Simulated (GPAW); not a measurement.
# Ni3Se2 (R32) in GPAW: single point with PBE

Aim: the single point of Ni3Se2 with PBE.

Program: GPAW 26.7.0. These are calculated values, not measurements. Logs are shortened: lines on timing, memory, paths and dates and some standing lists are left out, and cuts for length are marked. The log counts tension as positive stress, the text compression.

## (1) The structure

The structure is trigonal, space group R32 (No. 155). Conventional cell: a = 6.030 Å, b = 6.030 Å, c = 7.260 Å, α = 90.00°, β = 90.00°, γ = 120.00°. Se (site symmetry 3) is surrounded by 6 Ni at 2.36 to 2.38 Å. Ni (site symmetry 2) has 4 Se at 2.36 to 2.38 Å and 4 Ni at 2.57 to 2.61 Å as nearest neighbours.

## (2) Single point, PBE, collinear spin, ferromagnetic start

run.py

```python
from ase import Atoms
from ase.dft.bandgap import bandgap
from ase.io import write
from ase.units import GPa
from gpaw import GPAW, PW

atoms = Atoms(['Se', 'Se', 'Ni', 'Ni', 'Ni'],
              cell=[[3.015090797, 1.7407634833, 2.4200351199],
                    [-3.015090797, 1.7407634833, 2.4200351199],
                    [0.0, -3.4815269665, 2.4200351199]],
              scaled_positions=[[0.75, 0.75, 0.75],
                                [0.25, 0.25, 0.25],
                                [0.25, 0.75, 0.5],
                                [0.75, 0.5, 0.25],
                                [0.5, 0.25, 0.75]],
              pbc=True)
atoms.set_initial_magnetic_moments([0.0, 0.0, 2.5, 2.5, 2.5])

calc = GPAW(mode=PW(600),
            xc='PBE',
            kpts={'size': (6, 6, 6), 'gamma': True},
            occupations={'name': 'fermi-dirac', 'width': 0.05},
            nbands=51,
            convergence={'density': 1e-05, 'energy': 1e-05},
            maxiter=150,
            txt='gpaw.txt')
atoms.calc = calc
energy = atoms.get_potential_energy()
forces = atoms.get_forces()
stress = atoms.get_stress()
calc.write('gs.gpw')
write('result.traj', atoms)
print(f'Energy: {energy:.6f} eV')
print('Forces (eV/A):')
print(forces.round(4))
print('Stress (GPa):', (stress / GPa).round(3))
print('Moments:', calc.get_magnetic_moments().round(3))
print('Fermi level:', round(calc.get_fermi_level(), 4), 'eV')
print(f'Gap: {bandgap(calc)[0]:.4f} eV, direct: {bandgap(calc, direct=True)[0]:.4f} eV')
```

Potentials or basis: GPAW PAW data sets (gpaw-data 1.2.1), pw.

Launch:

```bash
$ OMP_NUM_THREADS=1 python run.py
```

gpaw.txt:

```text
__  _  _
 | _ |_)|_||  |
 |__||  | ||/\| - 26.7.0

Input parameters:
  mode=PW(ecut=600.0),
  convergence={'density': 1e-05, 'energy': 1e-05},
  kpts=MonkhorstPack(size=(6, 6, 6), gamma=True),
  maxiter=150,
  nbands=51,
  occupations=Occupations(name='fermi-dirac', width=0.05),
  xc=XC(name='PBE')

Diagonalizing LCAO Hamiltonian
Converting LCAO to pw mode

           Se

        Ni    Ni
            Ni

           Se

Atoms  # Å, Bohr magnetons
|   | symbol |         x |         y |        z |    initial magnetic moments |
|---|--------|-----------|-----------|----------|-----------------------------|
| 0 |     Se |  0.000000 |  0.000000 | 5.445079 | ( 0.0000,  0.0000,  0.0000) |
| 1 |     Se |  0.000000 |  0.000000 | 1.815026 | ( 0.0000,  0.0000,  0.0000) |
| 2 |     Ni | -1.507545 |  0.000000 | 3.630053 | ( 0.0000,  0.0000,  2.5000) |
| 3 |     Ni |  0.753773 |  1.305573 | 3.630053 | ( 0.0000,  0.0000,  2.5000) |
| 4 |     Ni |  0.753773 | -1.305573 | 3.630053 | ( 0.0000,  0.0000,  2.5000) |

Unit cell  # Å
| periodic |         x |         y |        z |  lengths |    angles |
|----------|-----------|-----------|----------|----------|-----------|
|      yes |  3.015091 |  1.740763 | 2.420035 | 4.240000 | 90.650000 |
|      yes | -3.015091 |  1.740763 | 2.420035 | 4.240000 | 90.650000 |
|      yes |  0.000000 | -3.481527 | 2.420035 | 4.240000 | 90.650000 |

Number of symmetries: 6
Symmetry operations  # r_c * U_cc + t_c -> r_c
|   | kind |            matrix            |
|---|------|------------------------------|
| 0 |  E   |  1, 0, 0,  0, 1, 0,  0, 0, 1 |
| 1 |  C3  |  0, 1, 0,  0, 0, 1,  1, 0, 0 |
| 2 |  C3  |  0, 0, 1,  1, 0, 0,  0, 1, 0 |
| 3 |  C2  |  0, 0,-1,  0,-1, 0, -1, 0, 0 |
| 4 |  C2  |  0,-1, 0, -1, 0, 0,  0, 0,-1 |
| 5 |  C2  | -1, 0, 0,  0, 0,-1,  0,-1, 0 |

BZ-sampling:
  Number of BZ points: 216
  Number of IBZ points: 32

  Monkhorst-Pack size: [6, 6, 6]
  Monkhorst-Pack shift: [0.08333333333333333, 0.08333333333333333, 0.08333333333333333]

K-points  # in reciprocal-cell coordinates
|     |                                coordinates |     weight |
|-----|--------------------------------------------|------------|
|   0 | (  0.00000000,   0.00000000,   0.00000000) | 0.00462963 |
|   1 | (  0.16666667,   0.00000000,  -0.16666667) | 0.02777778 |
|   2 | (  0.16666667,   0.00000000,   0.00000000) | 0.02777778 |
|   3 | (  0.16666667,   0.16666667,  -0.16666667) | 0.02777778 |
|   4 | (  0.16666667,   0.16666667,   0.00000000) | 0.02777778 |
|   5 | (  0.16666667,   0.16666667,   0.16666667) | 0.00925926 |
|   6 | (  0.33333333,  -0.16666667,  -0.16666667) | 0.02777778 |
|   7 | (  0.33333333,   0.00000000,  -0.33333333) | 0.02777778 |
|   8 | (  0.33333333,   0.00000000,  -0.16666667) | 0.05555556 |
|   9 | (  0.33333333,   0.00000000,   0.00000000) | 0.02777778 |
| ... |                                            |            |
|  31 | (  0.50000000,   0.50000000,   0.50000000) | 0.00462963 |

Plane wave coefficients: 2559
Cutoff: 600.0 eV

Spin-components: 2 (collinear spins)
Bands:           51
Projectors:      28
Spin-degeneracy: 1
Datatype:        complex128

Parallelization:
  kpt:    1
  domain: 1
  band:   1

Density:
  Valence electrons: 60.0
  Components: 2
  Grid points: [24 24 24]
  Charge: 0.0  # |e|

Potential:
  Grid points: [24 24 24]

species:
  Se:
    name:    Selenium
    Z:       34.0
    valence: 6
    core:    28
    charge:  0.0  # [|e|]
    compensation charges:
      type: gauss
      rc: 0.27  # [Å]
      lmax: 2
    cutoffs:
      filter: 1.77  # [Å]
      core: 2.67  # [Å]
    projectors
    | kind |    occ | energy [eV] | rcut [Å] |
    |------|--------|-------------|----------|
    |   4s |  2.000 |     -17.277 |    0.847 |
    |   4p |  4.000 |      -6.512 |    1.005 |
    |    s |        |       9.935 |    0.847 |
    |    p |        |      20.699 |    1.005 |
    |    d |        |       0.000 |    0.847 |

    Using partial waves for Se as LCAO basis

  Ni:
    name:    Nickel
    Z:       28.0
    valence: 16
    core:    12
    charge:  0.0  # [|e|]
    compensation charges:
      type: gauss
      rc: 0.36  # [Å]
      lmax: 2
    cutoffs:
      filter: 2.14  # [Å]
      core: 1.98  # [Å]
    projectors
    | kind |    occ | energy [eV] | rcut [Å] |
    |------|--------|-------------|----------|
    |   4s |  2.000 |      -5.642 |    1.164 |
    |   3p |  6.000 |     -71.394 |    1.207 |
    |   4p |  0.000 |      -1.226 |    1.207 |
    |   3d |  8.000 |      -8.875 |    1.138 |
    |    s |        |      21.570 |    1.164 |
    |    d |        |      18.337 |    1.138 |

    Using partial waves for Ni as LCAO basis

Reference energy: -256311.059603  # eV

eigensolver:
  PPCG
  Converge bands: occupied
  niter=2

density mixing:
  MSR1-Mixer
  Pratt-step length: 0.05
  Maximum mixing coefficient: 0.75
  Old densities: 10
  SVD Regularization: 0.005
  Good broyden scale: 1.0
  Trust region scale: 1.0
  Backstep threshold: 4.0
  History deletion threshold: 6.0
  Fourier metric: weight=20.0, sigma=0.015

occupation numbers:
  Fermi-Dirac:
    width: 0.0500  # eV

poisson solver:
  ecut: 4800.0  # eV

xc functional:
  name: PBE with 2 nearest neighbor stencil

convergence criteria:
- Maximum integral of absolute [dens]ity change: 1e-05 electrons / valence electron
- Maximum [total energy] change in last 3 cyles: 1e-05 eV / valence electron
- Maximum integral of absolute [eigenst]ate change: 4e-08 eV^2 / valence electron
maximum number of iterations: 150

SCF iterations
|iter     | |      energy | eigst |  dens |  magmom |
|---------|-|-------------|-------|-------|---------|
|iter:   1| |  -44.198150 | +0.61 |       |  +7.4036|
|iter:   2| |  -36.298524 | -1.34 | -0.55 |  +7.0566|
|iter:   3| |  -29.229705 | -0.83 | -0.64 |  +4.9102|
|iter:   4| |  -29.435556 | -1.82 | -1.09 |  +3.8638|
|iter:   5| |  -29.845383 | -2.19 | -1.16 |  +1.5202|
|iter:   6| |  -29.991730 | -2.92 | -1.68 |  -0.0700|
|iter:   7| |  -30.000126 | -3.29 | -1.94 |  -0.1773|
|iter:   8| |  -30.001345 | -4.26 | -2.30 |  -0.0589|
|iter:   9| |  -30.002069 | -4.99 | -2.82 |  -0.0017|
|iter:  10| |  -30.002280 | -5.25 | -3.17 |  -0.0022|
|iter:  11| |  -30.002295c| -6.25 | -3.86 |  +0.0002|
|iter:  12| |  -30.002296c| -7.05 | -4.35 |  +0.0002|
|iter:  13| |  -30.002296c| -8.05c| -5.08c|  +0.0000|

Converged in 13 steps
Energy contributions relative to reference atoms: (reference = -256311.059603)

Energy contributions:
  Kinetic:          43.751022
  Coulomb:         -33.468669
  Zero:              0.206051
  External:          0.000000
  Xc:              -40.483966
  Entropy:          -0.013467
  Spinorbit:         0.000000
  ----------------------------
  Free energy:     -30.009030
  Extrapolated:    -30.002296

dipole moment: (-0.000000, -0.000000, 0.000059)  # |e|*Ang

Total magnetic moment: (0.000000, 0.000000, 0.000033)

Local magnetic moments
|        x |        y |         z |
|----------|----------|-----------|
| 0.000000 | 0.000000 |  0.000015 |  # Se   0
| 0.000000 | 0.000000 |  0.000015 |  # Se   1
| 0.000000 | 0.000000 | -0.000005 |  # Ni   2
| 0.000000 | 0.000000 | -0.000005 |  # Ni   3
| 0.000000 | 0.000000 | -0.000005 |  # Ni   4

Fermi level: 7.999
Eigenvalues  # (at kpt = [0.000, 0.000, 0.000])
| band index |      eig [eV] | occ [0-1] |      eig [eV] | occ [0-1] |
|------------|---------------|-----------|---------------|-----------|
|          0 |       -55.728 |     1.000 |       -55.728 |     1.000 |
|        ... |               |           |               |           |
|         21 |         6.079 |     1.000 |         6.079 |     1.000 |
|         22 |         6.079 |     1.000 |         6.079 |     1.000 |
|         23 |         6.417 |     1.000 |         6.417 |     1.000 |
|         24 |         6.417 |     1.000 |         6.417 |     1.000 |
|         25 |         6.863 |     1.000 |         6.863 |     1.000 |
|         26 |         7.022 |     1.000 |         7.022 |     1.000 |
|         27 |         7.022 |     1.000 |         7.022 |     1.000 |
|         28 |         7.420 |     1.000 |         7.420 |     1.000 |
|         29 |         9.293 |     0.000 |         9.293 |     0.000 |
|         30 |         9.293 |     0.000 |         9.293 |     0.000 |
|         31 |         9.595 |     0.000 |         9.595 |     0.000 |
|         32 |         9.692 |     0.000 |         9.692 |     0.000 |
|         33 |         9.899 |     0.000 |         9.899 |     0.000 |
|         34 |         9.899 |     0.000 |         9.899 |     0.000 |
|         35 |        15.483 |     0.000 |        15.483 |     0.000 |
|         36 |        15.589 |     0.000 |        15.589 |     0.000 |
|        ... |               |           |               |           |
|         50 |        26.132 |     0.000 |        26.132 |     0.000 |

No gap
No difference between direct/indirect transitions

Forces  # eV/Ang
|        x |        y |        z |
|----------|----------|----------|
|  0.00000 |  0.00000 |  0.62561 |  # Se   0
|  0.00000 | -0.00000 | -0.62561 |  # Se   1
| -0.13373 |  0.00000 |  0.00000 |  # Ni   2
|  0.06686 |  0.11581 |  0.00000 |  # Ni   3
|  0.06686 | -0.11581 | -0.00000 |  # Ni   4

Stress tensor  # eV/Ang^3
|         x |         y |         z |
|-----------|-----------|-----------|
| -0.013064 | -0.000000 | -0.000000 |
| -0.000000 | -0.013064 |  0.000000 |
| -0.000000 |  0.000000 | -0.025415 |

# Writing to gs.gpw (mode='')
```

It took 2.7 min on 1 thread of Arm Neoverse V2, shared host; peak memory 0.31 GiB.

What came out:

```yaml
Free_energy: -30.0090 eV
Pressure: 2.8 GPa
Largest_force: 0.626 eV/Å
Band_gap_on_the_k_mesh: none (metal or under the smearing width)
Net_moment: 0.00 μB per cell
```

Forces in eV/Å, atoms in the order of the input:
```
Se   0.000  0.000  0.626
Se   0.000  0.000 -0.626
Ni  -0.134  0.000  0.000
Ni   0.067  0.116  0.000
Ni   0.067 -0.116  0.000
```

Levels at points of the mesh, in eV from the Fermi level:
Spin up:
```tsv
k point	band 28	band 29	band 30	band 31	band 32	band 33
(0.00, 0.00, 0.00)	-0.98	-0.58	1.29	1.29	1.60	1.69
(0.50, 0.00, 0.00)	-0.95	-0.86	-0.14	0.72	0.79	3.56
(0.50, 0.50, 0.00)	-1.18	-0.56	-0.37	0.51	1.07	2.87
(0.50, 0.50, 0.50)	-1.11	-0.77	-0.77	-0.61	-0.40	7.02
```
Spin down:
| k point | band 28 | band 29 | band 30 | band 31 | band 32 | band 33 |
| --- | --- | --- | --- | --- | --- | --- |
| (0.00, 0.00, 0.00) | -0.98 | -0.58 | 1.29 | 1.29 | 1.60 | 1.69 |
| (0.50, 0.00, 0.00) | -0.95 | -0.86 | -0.14 | 0.72 | 0.79 | 3.56 |
| (0.50, 0.50, 0.00) | -1.18 | -0.56 | -0.37 | 0.51 | 1.07 | 2.87 |
| (0.50, 0.50, 0.50) | -1.11 | -0.77 | -0.77 | -0.61 | -0.40 | 7.02 |

Caveat: the starting moments collapsed, and a magnetic state may lie lower; the stock nickel data set gives pressures a few GPa off other programs; the cell's inner coordinates are idealised or old, which leaves forces on the atoms. 
